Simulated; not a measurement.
# The cluster Si4Ge6: trial inputs and their diagnosis

Aim: try 3 inputs for the cluster Si4Ge6 as typed, read how each ends, and find what has to change.

Program: an electronic-structure code, Gaussian basis. Level of theory: the settings change from run to run. These are calculated values, not measurements.

3 further runs of the same task are left out: 3 that didn't finish. Runs told in other sessions of the task aren't counted.

**1. The geometry**

The structure was relaxed beforehand with PBE-D4/def2-SVP.

10 atoms, charge 0, spin multiplicity 1.

Atoms are counted from 1 here; the program's logs count them from 0.

Bond lengths: Si1–Si3 2.618 Å, Si1–Si4 2.332 Å, Si1–Ge7 2.516 Å, Si1–Ge10 2.461 Å, Si2–Si3 2.386 Å, Si2–Si4 2.499 Å, Si2–Ge5 2.511 Å, Si3–Ge8 2.427 Å, Si3–Ge10 2.427 Å, Si4–Ge9 2.583 Å, Ge5–Ge8 2.552 Å, Ge5–Ge9 2.546 Å, Ge6–Ge7 2.678 Å, Ge6–Ge8 2.610 Å, Ge6–Ge10 2.689 Å, Ge7–Ge9 2.476 Å, Ge8–Ge9 2.846 Å. Angles: Si3–Si1–Si4 112.3°, Si3–Si1–Ge7 119.9°, Si3–Si1–Ge10 57.0°, Si4–Si1–Ge7 77.7°, Si4–Si1–Ge10 169.2°, Ge7–Si1–Ge10 106.1°, Si3–Si2–Si4 114.7°, Si3–Si2–Ge5 108.2°, Si4–Si2–Ge5 97.8°, Si1–Si3–Si2 64.7°, Si1–Si3–Ge8 98.1°, Si1–Si3–Ge10 58.3°, Si2–Si3–Ge8 74.6°, Si2–Si3–Ge10 122.6°, Ge8–Si3–Ge10 117.8°, Si1–Si4–Si2 67.4°, Si1–Si4–Ge9 77.6°, Si2–Si4–Ge9 70.5° and more.

**2. Attempt 1**

in.yaml

```yaml
crystal:
  periodic: [false, false, false]
  atoms:
    - {symbol: Si, position_ang: [0.054365, 0.962409, 1.465496]}
    - {symbol: Si, position_ang: [-0.987635, 1.426960, -1.110840]}
    - {symbol: Si, position_ang: [-2.152668, -0.240476, 0.351556]}
    - {symbol: Si, position_ang: [1.278386, 2.335767, -0.149824]}
    - {symbol: Ge, position_ang: [-0.004341, 0.150200, -3.197597]}
    - {symbol: Ge, position_ang: [0.221905, -1.985721, 1.026784]}
    - {symbol: Ge, position_ang: [2.403092, -0.243261, 1.367295]}
    - {symbol: Ge, position_ang: [-0.950545, -1.619363, -1.422508]}
    - {symbol: Ge, position_ang: [1.645152, -0.170936, -1.118613]}
    - {symbol: Ge, position_ang: [-1.507722, -0.615591, 2.788240]}
basis:
  gaussian: {orbitals: def2-TZVPD}
hamiltonian: {xc: {name: PBE0}, dispersion: d4}
scf: {lower_state_search: light}
output: {forces: true}
```

The run is started by

```console
$ dft run in.yaml --threads 4 --pin off --events-out ev --progress --plain --max-ram 6963MiB
```

The program printed:

```text
Functional definition: PBE0
  name "PBE0"
  cite "Adamo & Barone, J. Chem. Phys. 110, 6158 (1999) doi:10.1063/1.478522"
  cite "Perdew, Burke & Ernzerhof, Phys. Rev. Lett. 77, 3865 (1996) doi:10.1103/PhysRevLett.77.3865"
  parent pbe
  parameter a = 0.25
  parameter kappa = 0.804
  parameter beta = 0.06672455060314922
  exchange = (1 - a)*pbe_x(kappa = kappa, mu = beta*pi^2/3) + a*exact_x
  correlation = pbe_c(beta = beta)
3740 factors; their error is unknown
the host lacks memory for fits, so the integrals are decomposed
3128 factors; integrals over basis functions are off by at most 8.6e-4 eV
Error: with its mean field the run needs 8.36 GiB of memory, and 6.79 GiB are given
refused for memory
```

It took 32 s on 4 threads of Intel Xeon at 2.50GHz, shared host; peak memory 2.5 GiB.

**Diagnosis.** The line that matters: «with its mean field the run needs 8.36 GiB of memory, and 6.79 GiB are given» The run needs more memory than it was given. It asks for 8.36 GiB, and 6.79 GiB are there. Fix: raise the memory limit. Its coordinates are also moved off the relaxed structure.

**3. Attempt 2**

in.yaml

```yaml
crystal:
  periodic: [false, false, false]
  atoms:
    - {symbol: Si, position_ang: [0.051776, 0.916580, 1.395710]}
    - {symbol: Si, position_ang: [-0.940605, 1.359010, -1.057943]}
    - {symbol: Si, position_ang: [-2.050160, -0.229024, 0.334816]}
    - {symbol: Si, position_ang: [1.217511, 2.224540, -0.142690]}
    - {symbol: Ge, position_ang: [-0.004134, 0.143048, -3.045330]}
    - {symbol: Ge, position_ang: [0.211338, -1.891163, 0.977890]}
    - {symbol: Ge, position_ang: [2.288659, -0.231677, 1.302186]}
    - {symbol: Ge, position_ang: [-0.905281, -1.542250, -1.354770]}
    - {symbol: Ge, position_ang: [1.566811, -0.162796, -1.065346]}
    - {symbol: Ge, position_ang: [-1.435926, -0.586277, 2.655466]}
basis:
  gaussian: {orbitals: "6-31G*"}
total_charge: -1
magnetization: {spin_polarized: true, initial_magnetization: 1}
hamiltonian: {xc: {name: PBE-QIDH}}
scf: {omitted_lower_state_checks: [starts]}
output: {forces: true}
```

Launched as before.

The program printed:

```text
Functional definition: PBE-QIDH
  name "PBE-QIDH"
  cite "Brémond, Sancho-García, Pérez-Jiménez & Adamo, J. Chem. Phys. 141, 031101 (2014) doi:10.1063/1.4890314"
  cite "Perdew, Burke & Ernzerhof, Phys. Rev. Lett. 77, 3865 (1996) doi:10.1103/PhysRevLett.77.3865"
  parameter a = 3^(-1/3)
  parameter c = 1/3
  exchange = (1 - a)*pbe_x + a*exact_x
  correlation = (1 - c)*pbe_c + c*(mp2_os + mp2_ss)
these checks for a lower state are left out or cut short: starts
2520 factors; integrals over basis functions are off by at most 7.4e-4 eV
mean field evaluation 1: about -370436.6524 eV, gradient 1.0e1 eV
mean field evaluation 2: about -370436.7520 eV, gradient 1.0e1 eV
mean field evaluation 4: about -370437.7391 eV, gradient 3.4e0 eV
mean field evaluation 8: about -370437.8715 eV, gradient 8.8e-1 eV
mean field evaluation 16: about -370437.8892 eV, gradient 4.8e-2 eV
mean field evaluation 32: about -370437.8899 eV, gradient 1.3e-3 eV
mean field -370437.88992235 eV, -13613.3413628262 hartree, gradient 6.9e-6 eV, S^2 0.789145; 0 other end points of the search recorded, 0 dependent functions left out
74 core orbitals not correlated: weight in the atoms' cores, before any rotation towards them, 1.000 or more for the frozen orbitals, at most 0.000 for the correlated occupied ones
reference -370437.88993514 eV, -13613.3413632963 hartree; 51, 50 occupied and 161, 162 virtual orbitals, 2520 factors
second order -64.02348929 eV of doubles, -0.00000000 eV of singles
the calculation of the forces begins
```

Wall time 8.3 min (4 threads of Intel Xeon at 2.50GHz, shared host).

The run hit its time limit.

**4. Attempt 3**

in.yaml

```yaml
crystal:
  periodic: [false, false, false]
  atoms:
    - {symbol: Si, position_ang: [0.035642, 0.908218, 1.461717]}
    - {symbol: Si, position_ang: [-0.952457, 1.213805, -1.130800]}
    - {symbol: Si, position_ang: [-2.185142, -0.165767, 0.381722]}
    - {symbol: Si, position_ang: [1.186520, 2.331587, -0.120934]}
    - {symbol: Ge, position_ang: [0.009298, 0.188415, -3.068448]}
    - {symbol: Ge, position_ang: [0.186380, -1.901329, 1.084183]}
    - {symbol: Ge, position_ang: [2.373838, -0.101708, 1.389292]}
    - {symbol: Ge, position_ang: [-0.940217, -1.530674, -1.402664]}
    - {symbol: Ge, position_ang: [1.629817, -0.172716, -1.076278]}
    - {symbol: Ge, position_ang: [-1.454128, -0.435564, 2.622854]}
basis:
  gaussian: {orbitals: pcseg-2, fitting: {mean_field: def2-universal-jkfit}}
hamiltonian: {xc: {name: HF}}
correlation: {method: mp2, frozen_orbitals: {Si: 0}}
scf: {omitted_lower_state_checks: [starts]}
output: {forces: true}
```

Same command.

The program printed:

```text
Functional definition: HF
  name "HF"
  cite "Fock, Z. Phys. 61, 126 (1930) doi:10.1007/BF01340294"
  parent pbe
  exchange = exact_x
  correlation = 0
these checks for a lower state are left out or cut short: starts
Error: "frozen_orbitals" has no count for Ge
```

Run time: 0.1 s. Hardware: 4 threads of Intel Xeon at 2.50GHz, shared host.

**Diagnosis.** Refused before any calculation. Frozen orbitals are typed for one element alone, and the program wants a count for each. Its coordinates are also moved off the relaxed structure (shortest distance 2.32 Å, against 2.33 Å), and have to be restored too. To mend it, leave frozen_orbitals out, or give every element a count that its core really has.

**5. Summary**

```tsv
attempt	level	ended	cause	time
1	PBE0/def2-TZVPD	refused	the run needs more memory than it was given	32 s
2	PBE-QIDH/6-31G*	timeout	the time limit	8.3 min
3	MP2/pcseg-2	refused	frozen orbitals are typed for one element alone, and the program wants a count for each	0.1 s
```

**Reading.** 2 refused, 1 timeout.
